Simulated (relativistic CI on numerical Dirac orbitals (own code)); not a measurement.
# V III (V²⁺): levels and lines

Aim: the low levels of V²⁺, their labels and the strongest lines; runs with one setting changed show what the result hangs on.

The numbers are computed with relativistic CI on numerical Dirac orbitals (own code) version 3 (Dirac-Coulomb-Breit CI, KLI orbitals optimised for each configuration, model QED (radiative potential, 1s self-energy scaled to tabulated hydrogen-like ionisation energies), valence Slater integrals scaled by 0.85, P86 correlation energy added to each configuration), except any that are marked as measured or tabulated.

### 1 The atom as given

- ion: V²⁺ (V III)
- nuclear charge: 23
- electrons: 21
- isotope: A = 51
- first configuration typed: [Ar] 3d3

Outer shells as boxes (Hund's rule):

first configuration typed
```
[Ar] core
3d [↑ ][↑ ][↑ ][  ][  ]
```

### 2 Base run

Settings of the run:

```ini
atom V  Z=23  charge=2  electrons=21
nucleus A=51  rms_radius_fm=3.6002
hamiltonian dirac-coulomb  breit=on  qed=on  c_scale=1
orbitals kli  potential=per-configuration
slater_scale 0.85
correlation p86
mixing on
configurations
  [Ar] 3d3
  [Ar] 3d2 4s
  [Ar] 3d2 4p
  [Ar] 3d 4s2
  [Ar] 3d2 4d
  [Ar] 3d2 5s
  [Ar] 3d2 5p
  [Ar] 3d 4s 4p
  [Ar] 3d2 4f
  [Ar] 3d2 5d
  [Ar] 3d2 5f
  [Ar] 3d2 5g
  [Ne] 3s2 3p5 3d4
  [Ar] 3d 4p2
  [Ar] 3d 4s 4d
end
```

Launch:

```console
python run_levels.py task.json out
```

task.json lists these runs, among others, and the program works through them in turn.

### 4 Slater integrals scaled by 1

Changes to the settings of step 2:

```diff
@@ -4,3 +4,3 @@
 orbitals kli  potential=per-configuration
-slater_scale 0.85
+slater_scale 1
 correlation p86
```

### 5 No correlation estimate

Changes to the settings of step 4:

```diff
@@ -4,4 +4,4 @@
 orbitals kli  potential=per-configuration
-slater_scale 1
-correlation p86
+slater_scale 0.85
+correlation none
 mixing on
```

### 6 Without QED terms

Changes to the settings of step 5:

```diff
@@ -2,6 +2,6 @@
 nucleus A=51  rms_radius_fm=3.6002
-hamiltonian dirac-coulomb  breit=on  qed=on  c_scale=1
+hamiltonian dirac-coulomb  breit=on  qed=off  c_scale=1
 orbitals kli  potential=per-configuration
 slater_scale 0.85
-correlation none
+correlation p86
 mixing on
```

### 7 The first 3 configurations alone

Settings of the run:

```ini
atom V  Z=23  charge=2  electrons=21
nucleus A=51  rms_radius_fm=3.6002
hamiltonian dirac-coulomb  breit=on  qed=on  c_scale=1
orbitals kli  potential=per-configuration
slater_scale 0.85
correlation p86
mixing on
configurations
  [Ar] 3d3
  [Ar] 3d2 4s
  [Ar] 3d2 4p
end
```

(Steps that only read results are left out.)

Before running it: what results should come out? Wanted: lowest level; first excitation; lowest level of the other parity; fastest E1 line; ionisation energy; mean error of paired levels.

The runs gave:

| run | time | mean size of shift, levels followed (cm⁻¹) | lowest level | ionisation energy (eV) | mean error to measured (cm⁻¹) |
| --- | --- | --- | --- | --- | --- |
| main run | 0.75 s | 0 | 3d3 4F3/2 | 29.179 | 870 |
| Slater integrals scaled by 1 | 0.75 s | 1849 | 3d3 4F3/2 | 29.330 | 3460 |
| no correlation estimate | 0.75 s | 3.7 | 3d3 4F3/2 | 28.015 | 3196 |
| without QED terms | 0.65 s | 1.7 | 3d3 4F3/2 | 29.177 | 852 |
| the first 3 configurations alone | 0.12 s | 85.3 | 3d3 4F3/2 | - | - |

The measured ionisation energy (NIST) is 29.3111 eV.

| quantity | value |
| --- | --- |
| lowest level | 3d3 4F3/2 |
| first excitation | 3d3 4F5/2, 128.5 cm⁻¹ |
| lowest level of the other parity | 3d2 4p 4G°5/2, 85627 cm⁻¹ |
| levels in the model | 792 |
| fastest E1 line (by rate) to the lowest level among the lowest 200 of 792 levels | 115.3 nm, from 3d2 4p 4F°3/2 |
| ionisation energy | 29.179 eV |
| ionisation energy, measured (NIST) | 29.3111 eV |
| mean error of paired levels | 870 cm⁻¹ over 62 |

What this shows: The lowest level is 3d3 4F3/2, 100 % pure in LS and 36 % in jj coupling; over the low levels the means are 99 and 55 %, so LS coupling describes them better. The ionisation energy from the two ground configurations alone is 0.45 % below the measured value. The largest mover is «Slater integrals scaled by 1» (1849 cm⁻¹ on average). No change brings the levels clearly nearer the measured ones. The scale of 0.85 was itself chosen against such measured levels. In a near-neutral ion this small CI can misplace whole configurations by 10,000 cm⁻¹ or more. Lifetimes count radiative decay inside the model alone.

**Sources of the measured values.**

NIST reports: ionisation energy of V²⁺ 29.3111 eV.

Time and hardware: 5 timed runs behind this took 0.12 to 0.75 s of wall time each (median 0.75 s), on one thread (processor not recorded).
